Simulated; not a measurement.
# Cu on a SiC(100) slab cut from the P6_3mc phase: a line through an energy map, part 3 of 4

Aim: follow the energy of Cu on a SiC(100) slab cut from the P6_3mc phase (16 atoms of substrate and one adsorbate in a 2 × 1 cell) along one coordinate, position of Cu17 along the second surface vector, from above C15, with the other held at position of Cu17 along the first surface vector, from above C15 = 0.333.

DFT PBE+D3(BJ), scalar-relativistic, plane waves, PAW.

### 6 Grid point (2/6, 3/6) of the map's two axes

input.yaml reads:

```yaml
crystal:
  lattice:
    - [6.1399130002, 0.0, 0.0]
    - [0.0, 5.038179463, 0.0]
    - [0.0, 0.0, 20.5689664841]
  atoms:
    - { symbol: Si, position: [0.0, 0.99540062, 0.1944677193] }
    - { symbol: Si, position: [0.5, 0.99540062, 0.1944677193] }
    - { symbol: C, position: [0.0, 0.61959938, 0.1944677193] }
    - { symbol: C, position: [0.5, 0.61959938, 0.1944677193] }
    - { symbol: Si, position: [0.25, 0.49540062, 0.2375530199] }
    - { symbol: Si, position: [0.75, 0.49540062, 0.2375530199] }
    - { symbol: C, position: [0.25, 0.11959938, 0.2375530199] }
    - { symbol: C, position: [0.75, 0.11959938, 0.2375530199] }
    - { symbol: Si, position: [0.25, 0.993864122, 0.3280224332] }
    - { symbol: Si, position: [0.75, 0.993864122, 0.3280224332] }
    - { symbol: C, position: [0.25, 0.6246697045, 0.3281616961] }
    - { symbol: C, position: [0.75, 0.6246697045, 0.3281616961] }
    - { symbol: Si, position: [0.0, 0.4648708404, 0.3547612937] }
    - { symbol: Si, position: [0.5, 0.4648708404, 0.3547612937] }
    - { symbol: C, position: [0.0, 0.1223800478, 0.3631182194] }
    - { symbol: C, position: [0.5, 0.1223800478, 0.3631182194] }
    - { symbol: Cu, position: [0.1666666667, 0.6223800478, 0.470075465], spin: 1.0 }
basis:
  ecutwfc: 420
kpoints:
  mp_grid: { grid: [5, 5, 1] }
hamiltonian:
  xc: pbe
  pseudopotentials: { kind: paw, paw: { folder: soft_1 } }
  dispersion: d3bj
scf:
  occupations: { method: gaussian, width: 0.05 }
output:
  forces: true
  eigenvalues: true
  populations: true
magnetization:
  spin_polarized: true
efield:
  axis: 3
  dipole_correction: true
  ramp_width: 0.04
```

The run is started by

```console
$ dft run input.yaml --threads 4 --pin off --max-ram 12288MiB --backend cpu --events-out ev --progress --plain --runs-dir out
```

Log:

```text
Warning: RAYON_NUM_THREADS=4 ignored (pool sized by the plan → 4); use --threads N
Engine: dft, aarch64-unknown-linux-gnu
Pseudopotentials: kind: paw
Pseudopotential: Si, paw, valence charge 4, recommended cutoff 420 eV (normal), <dir>
Pseudopotential: C, paw, valence charge 4, recommended cutoff 420 eV (normal), <dir>
Pseudopotential: Cu, paw, valence charge 19, recommended cutoff 420 eV (normal), <dir>
Functional definition: PBE
  parameter kappa = 0.804
  parameter beta = 0.06672455060314922
  exchange = pbe_x(kappa = kappa, mu = beta*pi^2/3)
  correlation = pbe_c(beta = beta)
Crystal: 17 atoms, lattice volume = 636.280 Å³
Basis set: ecut = 420 eV, 12469 PW (Γ), exchange–correlation on 90×72×288 points (8 copies of the dense FFT grid, shifted against one another)
Bands: 59, of which v1, the nominal top of the filled ones, is band 42 counted from 1 (41 counted from 0)
Symmetry: 1 space group operations
k-points: 13 of 25 (time reversal used)
Non-local potential: Si, projectors of the file, l = 0: 2, l = 1: 2, l = 2: 1
Non-local potential: C, projectors of the file, l = 0: 2, l = 1: 2, l = 2: 1
Non-local potential: Cu, projectors of the file, l = 0: 3, l = 1: 2, l = 2: 3, l = 3: 1
PAW form: soft (Blöchl's): semilocal exchange-correlation on the pseudo side does not see the compensation charge
PAW one-centre angular grid: Si, 110 points (default); XC on 64 Gauss nodes
PAW one-centre angular grid: C, 110 points (default); XC on 64 Gauss nodes
PAW one-centre angular grid: Cu, 590 points (default); XC on 64 Gauss nodes
Initial density: superposition of atomic densities (neutral atoms: chi_scale 0, normalization atom)
Starting moments: Σ|m| = 1 μB on 1 of 17 sites
Initial wavefunctions: pseudopotential atomic-orbital guess
Functional: x = pbe(κ = 0.804, μ = 0.2195149727645171), c = pbe(β = 0.06672455060314922)
SCF iter   1: F=—  HF=-13740.122329 eV  |F-HF|=—  |Δ(HF+E_count)|=         —  Δρ=1.75e-1 (↑8.47e-2 ↓1.75e-1)  dr2=6.38e2  dr2_m=1.37e1  M=3.349 μB ∫|m|=3.763 μB  β_m=1.00  ethr=3.10e-3  p=0.000 e·Å  D=3.52e-7 V/Å  ΔV_dip=-0.00 eV  dr2_dipole=1.01e2  V_vac-E_F(+/−)=5.62/5.62 eV  ⟨swp⟩=10.6  Hψ=9800  notcnv=0  defer=68
efield: sawtooth ramp at fractional position 0.8123 (placed from the atoms, in the widest stretch of the axis that holds none; the zero of the levels goes with the place), width 0.0400; the density the first Hamiltonian is built on has a dipole p = 0.000 e·Å; the dipole correction subtracts the counter field D = 3.52e-7 V/Å, which shifts the + side's vacuum level by -0.00 eV against the − side's; the planar-averaged density in the ramp window peaks in size at 4.2e-6 e/Å³
preconditioner: auto → LDOS  [metal: Δε(μ)=0.009 eV  Ē_g=10.873 eV  σ=0.050 eV  W_gap=0.10  n_scr=80 (ndim 8)  ℏωp=12.7 eV  f_vac=0.587  D(μ)=19.26/eV (n_scr^D=124)]
spin=Collinear: LDOS preconditioning applied to the charge; magnetization (m = ρ↑ − ρ↓) channel mixes plain (no charge-response kernel on spin).
SCF iter   2: F=—  HF=-13717.811880 eV  |F-HF|=—  |Δ(HF+E_count)|=    2.23e1  Δρ=7.13e-2 (↑7.13e-2 ↓6.84e-2)  dr2=1.75e2  dr2_m=9.43e-1  M=3.069 μB ∫|m|=3.711 μB  β_m=0.30  ethr=3.10e-3  p=0.127 e·Å  D=3.62e-2 V/Å  ΔV_dip=-0.75 eV  dr2_dipole=2.08e1  V_vac-E_F(+/−)=4.96/5.70 eV  ⟨swp⟩=3.6  Hψ=3220  notcnv=0  defer=283  κ⁻¹=1.0e0(r=1)
SCF iter   3: F=—  HF=-13709.350981 eV  |F-HF|=—  |Δ(HF+E_count)|=    8.46e0  Δρ=5.91e-2 (↑5.91e-2 ↓4.74e-2)  dr2=9.85e0  dr2_m=1.50e1  M=1.000 μB ∫|m|=1.267 μB  β_m=0.30  ethr=3.10e-3  p=0.269 e·Å  D=7.65e-2 V/Å  ΔV_dip=-1.57 eV  dr2_dipole=3.29e-2  V_vac-E_F(+/−)=4.26/5.83 eV  ⟨swp⟩=4.6  Hψ=3397  notcnv=0  defer=290  κ⁻¹=1.0e-2(r=2)
SCF iter   4: F=—  HF=-13710.822027 eV  |F-HF|=—  |Δ(HF+E_count)|=    1.47e0  Δρ=5.33e-2 (↑4.26e-2 ↓5.33e-2)  dr2=2.17e0  dr2_m=1.32e1  M=0.974 μB ∫|m|=1.035 μB  β_m=0.30  ethr=3.10e-3  p=0.230 e·Å  D=6.55e-2 V/Å  ΔV_dip=-1.35 eV  dr2_dipole=3.93e-1  V_vac-E_F(+/−)=4.47/5.82 eV  ⟨swp⟩=4.0  Hψ=3036  notcnv=0  defer=315  κ⁻¹=3.5e-3(r=3)
SCF iter   5: F=—  HF=-13712.348307 eV  |F-HF|=—  |Δ(HF+E_count)|=    1.53e0  Δρ=3.83e-2 (↑3.09e-2 ↓3.83e-2)  dr2=1.14e0  dr2_m=6.93e0  M=0.779 μB ∫|m|=0.847 μB  β_m=0.30  ethr=2.61e-3  p=0.186 e·Å  D=5.29e-2 V/Å  ΔV_dip=-1.09 eV  dr2_dipole=3.49e-1  V_vac-E_F(+/−)=4.46/5.55 eV  ⟨swp⟩=2.6  Hψ=2603  notcnv=0  defer=317  κ⁻¹=8.5e-4(r=4)
SCF iter   6: F=—  HF=-13712.930256 eV  |F-HF|=—  |Δ(HF+E_count)|=   5.82e-1  Δρ=2.95e-2 (↑2.06e-2 ↓2.95e-2)  dr2=9.36e-1  dr2_m=3.63e0  M=0.760 μB ∫|m|=0.814 μB  β_m=0.30  ethr=1.38e-3  p=0.152 e·Å  D=4.32e-2 V/Å  ΔV_dip=-0.89 eV  dr2_dipole=2.08e-1  V_vac-E_F(+/−)=4.56/5.45 eV  ⟨swp⟩=2.2  Hψ=1480  notcnv=0  defer=323  κ⁻¹=2.2e-4(r=5)
SCF iter   7: F=—  HF=-13713.127548 eV  |F-HF|=—  |Δ(HF+E_count)|=   1.97e-1  Δρ=2.14e-2 (↑1.45e-2 ↓2.14e-2)  dr2=5.54e-1  dr2_m=1.86e0  M=0.788 μB ∫|m|=0.829 μB  β_m=0.69  ethr=1.13e-3  p=0.125 e·Å  D=3.55e-2 V/Å  ΔV_dip=-0.73 eV  dr2_dipole=8.69e-2  V_vac-E_F(+/−)=4.63/5.37 eV  ⟨swp⟩=2.2  Hψ=1578  notcnv=0  defer=327
Mixer restart at iter 7: flushing history
spin-set hold released at iteration 7 (site moments contracting): the magnetisation degrees of freedom join the quasi-Newton model from the next iteration; the mixer history was flushed
SCF iter   8: F=—  HF=-13713.197625 eV  |F-HF|=—  |Δ(HF+E_count)|=   7.01e-2  Δρ=6.19e-3 (↑6.19e-3 ↓5.94e-3)  dr2=1.59e-1  dr2_m=2.01e-1  M=0.748 μB ∫|m|=0.782 μB  β_m=0.38  ethr=6.68e-4  p=0.114 e·Å  D=3.25e-2 V/Å  ΔV_dip=-0.67 eV  dr2_dipole=4.52e-2  V_vac-E_F(+/−)=4.59/5.26 eV  ⟨swp⟩=2.0  Hψ=2251  notcnv=0  defer=332
density mixer auto → msr1: a metal under ldos (density of states about μ 0.71 of a free-electron gas's, 80 screened modes)
SCF iter   9: F=—  HF=-13713.201263 eV  |F-HF|=—  |Δ(HF+E_count)|=   3.64e-3  Δρ=2.81e-3 (↑1.76e-3 ↓2.81e-3)  dr2=1.79e-1  dr2_m=1.89e-3  M=0.719 μB ∫|m|=0.746 μB  β_m=0.41  ethr=1.91e-4  p=0.102 e·Å  D=2.89e-2 V/Å  ΔV_dip=-0.60 eV  dr2_dipole=2.76e-2  V_vac-E_F(+/−)=4.57/5.17 eV  ⟨swp⟩=2.0  Hψ=2673  notcnv=0  defer=333
SCF iter  10: F=—  HF=-13713.206631 eV  |F-HF|=—  |Δ(HF+E_count)|=   5.37e-3  Δρ=1.09e-3 (↑8.52e-4 ↓1.09e-3)  dr2=4.02e-2  dr2_m=3.02e-3  M=0.727 μB ∫|m|=0.752 μB  β_m=0.63  ethr=1.91e-4  p=0.102 e·Å  D=2.90e-2 V/Å  ΔV_dip=-0.60 eV  dr2_dipole=1.21e-2  V_vac-E_F(+/−)=4.53/5.13 eV  ⟨swp⟩=2.0  Hψ=1579  notcnv=0  defer=333
SCF iter  11: F=—  HF=-13713.244275 eV  |F-HF|=—  |Δ(HF+E_count)|=   3.76e-2  Δρ=5.77e-4 (↑5.77e-4 ↓3.25e-4)  dr2=1.05e-2  dr2_m=2.26e-4  M=0.771 μB ∫|m|=0.795 μB  β_m=0.59  ethr=4.84e-5  p=0.098 e·Å  D=2.79e-2 V/Å  ΔV_dip=-0.57 eV  dr2_dipole=1.69e-3  V_vac-E_F(+/−)=4.48/5.05 eV  ⟨swp⟩=2.0  Hψ=2958  notcnv=0  defer=333
SCF iter  12: F=—  HF=-13713.244512 eV  |F-HF|=—  |Δ(HF+E_count)|=   2.37e-4  Δρ=2.41e-4 (↑2.35e-4 ↓2.41e-4)  dr2=2.15e-3  dr2_m=1.00e-4  M=0.801 μB ∫|m|=0.825 μB  β_m=0.62  ethr=1.27e-5  p=0.101 e·Å  D=2.86e-2 V/Å  ΔV_dip=-0.59 eV  dr2_dipole=4.26e-4  V_vac-E_F(+/−)=4.45/5.04 eV  ⟨swp⟩=2.0  Hψ=1281  notcnv=0  defer=333
SCF iter  13: F=—  HF=-13713.245107 eV  |F-HF|=—  |Δ(HF+E_count)|=   5.95e-4  Δρ=8.43e-5 (↑8.43e-5 ↓6.73e-5)  dr2=7.09e-5  dr2_m=2.33e-5  M=0.826 μB ∫|m|=0.851 μB  β_m=0.66  ethr=2.59e-6  p=0.101 e·Å  D=2.87e-2 V/Å  ΔV_dip=-0.59 eV  dr2_dipole=1.26e-6  V_vac-E_F(+/−)=4.43/5.02 eV  ⟨swp⟩=2.2  Hψ=1695  notcnv=0  defer=333
SCF iter  14: F=—  HF=-13713.245253 eV  |F-HF|=—  |Δ(HF+E_count)|=   1.46e-4  Δρ=4.10e-5 (↑3.85e-5 ↓4.10e-5)  dr2=2.23e-5  dr2_m=6.37e-6  M=0.829 μB ∫|m|=0.855 μB  β_m=0.83  ethr=8.54e-8  p=0.101 e·Å  D=2.88e-2 V/Å  ΔV_dip=-0.59 eV  dr2_dipole=2.75e-6  V_vac-E_F(+/−)=4.43/5.02 eV  ⟨swp⟩=2.2  Hψ=2368  notcnv=0  defer=333
SCF iter  15: F=—  HF=-13713.245280 eV  |F-HF|=—  |Δ(HF+E_count)|=   2.67e-5  Δρ=2.83e-5 (↑2.83e-5 ↓2.47e-5)  dr2=1.86e-5  dr2_m=2.29e-6  M=0.832 μB ∫|m|=0.858 μB  β_m=0.79  ethr=2.69e-8  p=0.102 e·Å  D=2.89e-2 V/Å  ΔV_dip=-0.59 eV  dr2_dipole=4.37e-7  V_vac-E_F(+/−)=4.42/5.02 eV  ⟨swp⟩=2.0  Hψ=2070  notcnv=0  defer=333
SCF iter  16: F=—  HF=-13713.245287 eV  |F-HF|=—  |Δ(HF+E_count)|=   6.79e-6  Δρ=1.28e-5 (↑1.28e-5 ↓1.17e-5)  dr2=1.82e-6  dr2_m=6.55e-7  M=0.833 μB ∫|m|=0.859 μB  β_m=0.85  ethr=2.25e-8  p=0.102 e·Å  D=2.89e-2 V/Å  ΔV_dip=-0.59 eV  dr2_dipole=3.55e-7  V_vac-E_F(+/−)=4.42/5.02 eV  ⟨swp⟩=2.0  Hψ=1982  notcnv=0  defer=333
SCF iter  17: F=—  HF=-13713.245289 eV  |F-HF|=—  |Δ(HF+E_count)|=   2.56e-6  Δρ=6.66e-6 (↑5.84e-6 ↓6.66e-6)  dr2=4.70e-7  dr2_m=1.72e-7  M=0.833 μB ∫|m|=0.859 μB  β_m=0.87  ethr=2.20e-9  p=0.102 e·Å  D=2.89e-2 V/Å  ΔV_dip=-0.59 eV  dr2_dipole=1.78e-8  V_vac-E_F(+/−)=4.42/5.02 eV  ⟨swp⟩=3.4  Hψ=3023  notcnv=0  defer=333
SCF iter  18: F=—  HF=-13713.245290 eV  |F-HF|=—  |Δ(HF+E_count)|=   6.37e-7  Δρ=4.66e-6 (↑4.66e-6 ↓4.30e-6)  dr2=2.71e-7  dr2_m=6.47e-8  M=0.834 μB ∫|m|=0.859 μB  β_m=0.83  ethr=5.66e-10  p=0.102 e·Å  D=2.89e-2 V/Å  ΔV_dip=-0.59 eV  dr2_dipole=3.60e-9  V_vac-E_F(+/−)=4.42/5.02 eV  ⟨swp⟩=3.2  Hψ=3263  notcnv=0  defer=333
SCF iter  19: F=—  HF=-13713.245290 eV  |F-HF|=—  |Δ(HF+E_count)|=   2.61e-7  Δρ=2.57e-6 (↑2.57e-6 ↓2.37e-6)  dr2=6.13e-8  dr2_m=2.37e-8  M=0.833 μB ∫|m|=0.859 μB  β_m=0.83  ethr=1.20e-10  p=0.102 e·Å  D=2.89e-2 V/Å  ΔV_dip=-0.59 eV  dr2_dipole=1.04e-9  V_vac-E_F(+/−)=4.42/5.02 eV  ⟨swp⟩=26.8  Hψ=14138  notcnv=0
SCF iter  20: F=—  HF=-13713.245290 eV  |F-HF|=—  |Δ(HF+E_count)|=   1.12e-7  Δρ=1.77e-6 (↑1.53e-6 ↓1.77e-6)  dr2=2.40e-8  dr2_m=8.20e-9  M=0.833 μB ∫|m|=0.859 μB  β_m=0.83  ethr=7.39e-11  p=0.102 e·Å  D=2.89e-2 V/Å  ΔV_dip=-0.60 eV  dr2_dipole=1.06e-9  V_vac-E_F(+/−)=4.42/5.02 eV  ⟨swp⟩=9.3  Hψ=5913  notcnv=0
SCF iter  21: F=—  HF=-13713.245290 eV  |F-HF|=—  |Δ(HF+E_count)|=   3.69e-8  Δρ=1.15e-6 (↑1.15e-6 ↓1.11e-6)  dr2=1.75e-8  dr2_m=2.70e-9  M=0.833 μB ∫|m|=0.859 μB  β_m=0.68  ethr=2.89e-11  p=0.102 e·Å  D=2.89e-2 V/Å  ΔV_dip=-0.60 eV  dr2_dipole=2.10e-11  V_vac-E_F(+/−)=4.42/5.02 eV  ⟨swp⟩=7.3  Hψ=5595  notcnv=0
SCF iter  22: F=—  HF=-13713.245290 eV  |F-HF|=—  |Δ(HF+E_count)|=   8.37e-9  Δρ=4.62e-7 (↑3.83e-7 ↓4.62e-7)  dr2=1.68e-9  dr2_m=8.79e-10  M=0.833 μB ∫|m|=0.859 μB  β_m=0.74  ethr=2.11e-11  p=0.102 e·Å  D=2.89e-2 V/Å  ΔV_dip=-0.60 eV  dr2_dipole=1.08e-11  V_vac-E_F(+/−)=4.42/5.02 eV  ⟨swp⟩=5.2  Hψ=4750  notcnv=0
SCF iter  23: F=—  HF=-13713.245290 eV  |F-HF|=—  |Δ(HF+E_count)|=   3.48e-9  Δρ=2.79e-7 (↑2.79e-7 ↓1.80e-7)  dr2=9.38e-10  dr2_m=2.30e-10  M=0.833 μB ∫|m|=0.859 μB  β_m=0.68  ethr=2.02e-12  p=0.102 e·Å  D=2.89e-2 V/Å  ΔV_dip=-0.60 eV  dr2_dipole=9.54e-11  V_vac-E_F(+/−)=4.42/5.02 eV  ⟨swp⟩=4.0  Hψ=4167  notcnv=0
SCF iter  24: F=-13713.245290 eV  HF=-13713.245290 eV  |F-HF|=1.27e-10  |Δ(HF+E_count)|=  9.39e-10  Δρ=1.23e-7 (↑1.08e-7 ↓1.23e-7)  dr2=2.84e-10  dr2_m=3.56e-11  M=0.833 μB ∫|m|=0.859 μB  ethr=1.13e-12  p=0.102 e·Å  D=2.89e-2 V/Å  ΔV_dip=-0.60 eV  dr2_dipole=3.90e-11  V_vac-E_F(+/−)=4.42/5.02 eV  ⟨swp⟩=4.0  Hψ=3965  notcnv=0
SCF 1 converged in 24 iterations: F = -13713.245290 eV  dr2 = 2.84e-10
SCF converged after 24 iterations
Magnetization: 0.8333 μB (41.9166 up, 41.0834 down)
Absolute magnetization: 0.8882 μB (∫|ρ↑−ρ↓|, with the PAW one-centre terms)
Spin contamination: 0.0072 ħ² per cell (⟨S²⟩ above its minimum at these occupations)
Per-site moments (μB) at R_I (Å): [(0.004808074452978146, 0.7753562034829279), (0.004873311432911385, 0.7753562034829279), (0.009503702748520729, 0.7753562034829279), (0.02780339087044104, 0.7753562034829279), (0.003309510390357181, 0.7753562034829279), (0.0001942562552185441, 0.7753562034829279), (0.00603879758072988, 0.7753562034829279), (0.0055572221096578675, 0.7753562034829279), (0.00113413422040408, 0.7489474907699863), (0.0007572641192694023, 0.7489474907699863), (0.03221051915055057, 0.7497616013981414), (0.004507591261803059, 0.7497616013981414), (0.001072097035790961, 0.7153041840843902), (0.00012477410927130142, 0.7153041840843902), (0.05361793674206527, 0.7153041840843902), (0.01055159451933294, 0.7153041840843902), (0.19355068543744564, 1.1147270667788576)]
Free energy (F): -13713.245290 eV
Harris-Foulkes:  -13713.245290 eV  (|F-HF|=1.27e-10)
Internal energy: -13713.241613 eV  (E = F + TS)
E sigma→0 (E₀):  -13713.243452 eV
Entropy (-TS):   -0.003677 eV (-0.216 meV/atom)
Fermi energy:    -0.474417 eV
Dipole field:    D = 0.028940 V/Å  (p = 0.101762 e·Å, saw-weighted, corrected)
Work function:   Φ+ = 4.4227 eV   Φ− = 5.0180 eV
Levels:          The Fermi level and band energies are counted from a zero that moves with the ramp; work functions are not
--- Per-component energies (eV) ---
  E_band       = -1080.315613
  E_kinetic    = 1303.328795
  E_local      = -37555.417589  (includes V_loc(G=0)·N_el)
  E_nonlocal   = 1274.697677
  E_hartree    = 17838.416632
  E_xc         = -899.215174
  E_vxc        = -937.667507  (∫ρ·V_xc dr)
  E_paw        = -6721.466158  (= ΣΔE_a)
  E_vpaw       = -842.537566  (= ΣTr[D̂ρ^β])
  E_aug_tail   = 0.001407  (compensation charges beyond the density's cutoff)
  E_efield     = 0.001472  (sawtooth field / dipole correction)
  E_vefield    = 0.444791  (∫n·V_field dr)
  E_ewald      = 11049.982403
  E_disp       = -3.571078  (pairwise vdW)
  E_smearing   = -0.003677  (= −TS)
  E_closure    = 0.000000  (closes the sum)
  Σ components = -13713.245290   (vs F -13713.245290, Δ=0.00e0)
--- Forces (eV/Å), atoms counted from 1 ---
  atom   1  Si    -0.00675893    -2.18212707     2.05960590
  atom   2  Si     0.01381818    -2.13951948     1.96028169
  atom   3  C     -0.01385326     1.25705290     1.31529495
  atom   4  C      0.00178118     1.21534329     1.27974179
  atom   5  Si     0.08723390     0.78108820    -2.50924023
  atom   6  Si    -0.06214810     0.78464876    -2.41584526
  atom   7  C     -0.04682878     0.26286836    -0.87197518
  atom   8  C      0.04900086     0.26987217    -0.84572851
  atom   9  Si     0.00043478    -0.23660932     0.02048692
  atom  10  Si    -0.00162352    -0.26742431    -0.00357570
  atom  11  C      0.22988127     0.00514197    -0.89046330
  atom  12  C     -0.09661621    -0.08693514    -0.28518816
  atom  13  Si     0.20789295     0.93003520     1.76507600
  atom  14  Si    -0.14237496     0.30749625     0.47208779
  atom  15  C      0.01207641    -0.61094034    -0.18758081
  atom  16  C     -0.01394964    -0.15313085    -0.02278293
  atom  17  Cu    -0.21796739    -0.13685623    -0.84019731
  max |Σ_I F_I| component: 4.36e-6 eV/Å
--- Band table (eV; the first three rows and the last of 26) ---
  k-point 0 ↑: bands = ["-111.4418", "-68.9795", "-68.8456", "-68.7663", "-16.0823", "-14.0788", "-13.5916", "-12.5032", "-12.4435", "-11.7213", "-11.2385", "-10.8966", "-9.3144", "-8.4071", "-8.1644", "-8.0311", "-7.1275", "-6.7301", "-6.6462", "-6.3576", "-5.3374", "-5.2931", "-4.9728", "-4.9157", "-4.2668", "-4.1758", "-3.8128", "-2.8697", "-2.7898", "-2.6757", "-2.3442", "-2.1224", "-1.9690", "-1.8729", "-1.7670", "-1.6978", "-1.6683", "-1.6381", "-1.3961", "-0.9054", "-0.8564", "-0.6641", "0.3170", "0.7139", "1.7387", "2.0429", "2.5831", "2.9047", "3.1774", "3.3658", "3.7388", "4.0872", "4.2746", "4.3381", "4.5800", "4.8262", "5.0640", "5.4363", "5.6329"]
  k-point 1 ↑: bands = ["-111.4418", "-68.9795", "-68.8456", "-68.7663", "-15.8958", "-13.9559", "-13.4418", "-13.1372", "-12.3396", "-11.8529", "-11.4411", "-11.1658", "-8.7069", "-8.5318", "-8.4034", "-8.1162", "-7.7113", "-7.0929", "-5.9133", "-5.6763", "-5.6309", "-5.0710", "-4.7659", "-4.2639", "-4.1350", "-3.5069", "-3.4421", "-3.1045", "-2.8209", "-2.6961", "-2.4346", "-2.3004", "-2.1217", "-1.8335", "-1.7644", "-1.7281", "-1.6542", "-1.6297", "-1.2844", "-1.0603", "-0.9810", "-0.7777", "-0.0065", "0.6623", "1.4213", "1.9105", "2.6142", "3.0311", "3.2932", "3.5493", "3.7229", "4.0521", "4.1814", "4.4829", "4.6047", "4.7977", "4.8945", "5.2278", "5.5678"]
  k-point 2 ↑: bands = ["-111.4418", "-68.9795", "-68.8456", "-68.7663", "-15.3676", "-14.3953", "-13.2871", "-13.0559", "-12.3638", "-12.2607", "-12.1077", "-11.0685", "-9.0623", "-8.9260", "-8.4832", "-7.9885", "-7.6607", "-6.8599", "-6.2526", "-4.6213", "-4.4808", "-4.1960", "-4.0752", "-4.0345", "-3.8743", "-3.8004", "-3.4732", "-3.0523", "-3.0311", "-2.8571", "-2.5460", "-2.3075", "-2.1228", "-1.8352", "-1.7718", "-1.7192", "-1.6567", "-1.5965", "-1.4625", "-1.4572", "-0.9354", "-0.7473", "-0.0186", "0.3359", "0.8702", "2.0510", "2.9337", "3.0377", "3.2940", "3.4171", "3.5764", "3.7621", "4.1683", "4.3180", "4.5256", "4.8466", "4.9220", "5.0748", "5.2234"]
  k-point 12 ↓: bands = ["-111.4366", "-68.9399", "-68.8433", "-68.7666", "-15.3658", "-14.7568", "-13.4617", "-12.9052", "-12.6685", "-12.2069", "-11.1255", "-10.9938", "-8.3381", "-8.1415", "-7.8218", "-7.7522", "-6.7419", "-6.3810", "-6.1122", "-5.9188", "-5.7560", "-5.3929", "-4.9181", "-4.7932", "-4.7347", "-3.9657", "-3.8248", "-3.2758", "-3.2327", "-3.0289", "-2.6815", "-2.3385", "-2.1038", "-1.9234", "-1.6815", "-1.6743", "-1.6108", "-1.5470", "-1.5052", "-1.0230", "-0.7750", "-0.2193", "0.6422", "0.7618", "1.3719", "2.0214", "3.0354", "3.3082", "3.8972", "4.1212", "4.3969", "4.6536", "4.8545", "4.9673", "5.0714", "5.1829", "5.3520", "5.4830", "5.6477"]
--- Löwdin populations: 17 sites ---
  site symbol       q [e]    m [muB]
     0     Si      3.0972     0.0253
     1     Si      3.1078     0.0228
     2      C      4.8218     0.0172
     3      C      4.8195     0.0529
     4     Si      3.0227     0.0052
     5     Si      3.0139    -0.0010
     6      C      4.8969     0.0093
     7      C      4.9004     0.0069
     8     Si      2.9467     0.0005
     9     Si      2.9326     0.0007
    10      C      4.9409     0.0463
    11      C      4.9423     0.0071
    12     Si      3.0888     0.0092
    13     Si      3.0052    -0.0001
    14      C      4.8937     0.1081
    15      C      4.9098     0.0197
    16     Cu     18.8296     0.4916
  spilling = 0.010001 (of n_electrons = 83.000000)
```

Run time: 83 s. Hardware: 4 threads of Arm Neoverse V1, shared host; peak memory 1.6 GiB.

This gives work function 4.42 eV (top face), 5.02 eV (bottom face); dipole along +c 0.102 e·Å per cell.

(Continued in part 4 of 4.)
